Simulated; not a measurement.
# Al4In3Sb9: the cost of one run

Program: an electronic-structure code. Level of theory: DFT PBE, scalar-relativistic, plane waves, PAW. These are calculated values, not measurements.

2 further runs of the same task are left out: 2 set aside as unsound or not needed.

## (1) Starting point

Symmetry: P-4m2, No. 115, tetragonal system. The conventional cell has a = 4.538 Å, b = 4.538 Å, c = 6.431 Å, α = 90.00°, β = 90.00°, γ = 90.00°. Al (site symmetry -4m2) is surrounded by 4 Sb at 2.72 Å. Around In (site symmetry -4m2) lie 4 Sb at 2.85 Å. Sb (site symmetry 2mm) has 2 Al at 2.72 Å and 2 In at 2.85 Å in its first shell of neighbours.

Structure file:

```xyz
4
Lattice="4.5383 0.0000 0.0000 0.0000 4.5383 0.0000 0.0000 0.0000 6.4307" Properties=species:S:1:pos:R:3 pbc="T T T"
Al    0.0000    0.0000    0.0000
In    2.2692    2.2692    3.2154
Sb    0.0000    2.2692    1.4944
Sb    2.2692    0.0000    4.9363
```

It goes back to an entry of the Materials Project, which need not be the stable form.

This cell was relaxed beforehand with the same method: volume 33.11 Å³/atom, gap on the mesh 0.27 eV.

The host's static dielectric tensor, from an earlier linear-response run, has a mean of 17.66.

The perfect supercell (rows 0 -2 0; 2 0 0; -1 1 1 in vectors of this cell) was computed beforehand with the same settings: E(σ→0) = -76404.4283 eV for 16 atoms, gap 0.20 eV on its own mesh.

## (2) The defect cell

The atom at (0.500, 0.500, 0.500) of the supercell is replaced. The other atoms start on their ideal sites. Its neighbours are 4 Sb at 2.85 Å.

## (3) Charge state 0

File input.yaml:

```yaml
crystal:
  lattice:
    - [0.0, -9.0766373438, 0.0]
    - [9.0766373438, 0.0, 0.0]
    - [-4.5383186719, 4.5383186719, 6.4307108723]
  atoms:
    - { symbol: Al, position: [0.5, 0.0, 0.0] }
    - { symbol: Al, position: [0.0, 0.0, 0.0] }
    - { symbol: Al, position: [0.5, 0.5, 0.0] }
    - { symbol: Al, position: [0.0, 0.5, 0.0] }
    - { symbol: Sb, position: [0.5, 0.5, 0.5] }
    - { symbol: In, position: [0.0, 0.5, 0.5] }
    - { symbol: In, position: [0.5, 0.0, 0.5] }
    - { symbol: In, position: [0.0, 0.0, 0.5] }
    - { symbol: Sb, position: [0.3661932669, 0.6161932669, 0.2323865337] }
    - { symbol: Sb, position: [0.8661932669, 0.6161932669, 0.2323865337] }
    - { symbol: Sb, position: [0.3661932669, 0.1161932669, 0.2323865337] }
    - { symbol: Sb, position: [0.8661932669, 0.1161932669, 0.2323865337] }
    - { symbol: Sb, position: [0.8838067331, 0.6338067331, 0.7676134663] }
    - { symbol: Sb, position: [0.3838067331, 0.6338067331, 0.7676134663] }
    - { symbol: Sb, position: [0.8838067331, 0.1338067331, 0.7676134663] }
    - { symbol: Sb, position: [0.3838067331, 0.1338067331, 0.7676134663] }
  host:
    lattice:
      - [4.5383186719, 0.0, 0.0]
      - [0.0, 4.5383186719, 0.0]
      - [0.0, 0.0, 6.4307108723]
    atoms:
      - { symbol: Al, position: [0.0, 0.0, 0.0] }
      - { symbol: In, position: [0.5, 0.5, 0.5] }
      - { symbol: Sb, position: [0.0, 0.5, 0.2323865337] }
      - { symbol: Sb, position: [0.5, 0.0, 0.7676134663] }
basis:
  ecutwfc: 420
  xc_grid: 2
kpoints:
  mp_grid: { grid: [1, 1, 1], shift: [0.0, 0.0, 0.0] }
hamiltonian:
  xc: pbe
scf:
  occupations: { method: gaussian, width: 0.02 }
output:
  forces: true
  stress: false
  eigenvalues: true
  charged_corrections:
    defect_position: [0.5, 0.5, 0.5]
    epsilon: [[18.0148, 0.0, 0.0], [0.0, 18.0148, 0.0], [0.0, 0.0, 16.9512]]
relax:
  adjacent_minimum: "off"
  f_tol: 0.025
  max_steps: 45
```

Started as:

```console
$ dft run input.yaml --threads 4 --pin off --max-ram 10240MiB --backend cpu --events-out ev --progress --plain --runs-dir out
```

What time and memory should one allow on 4 threads of Oxide Virtual Turin-like (Zen 5), shared host?

About 39 s, with a peak of 0.7 GiB.
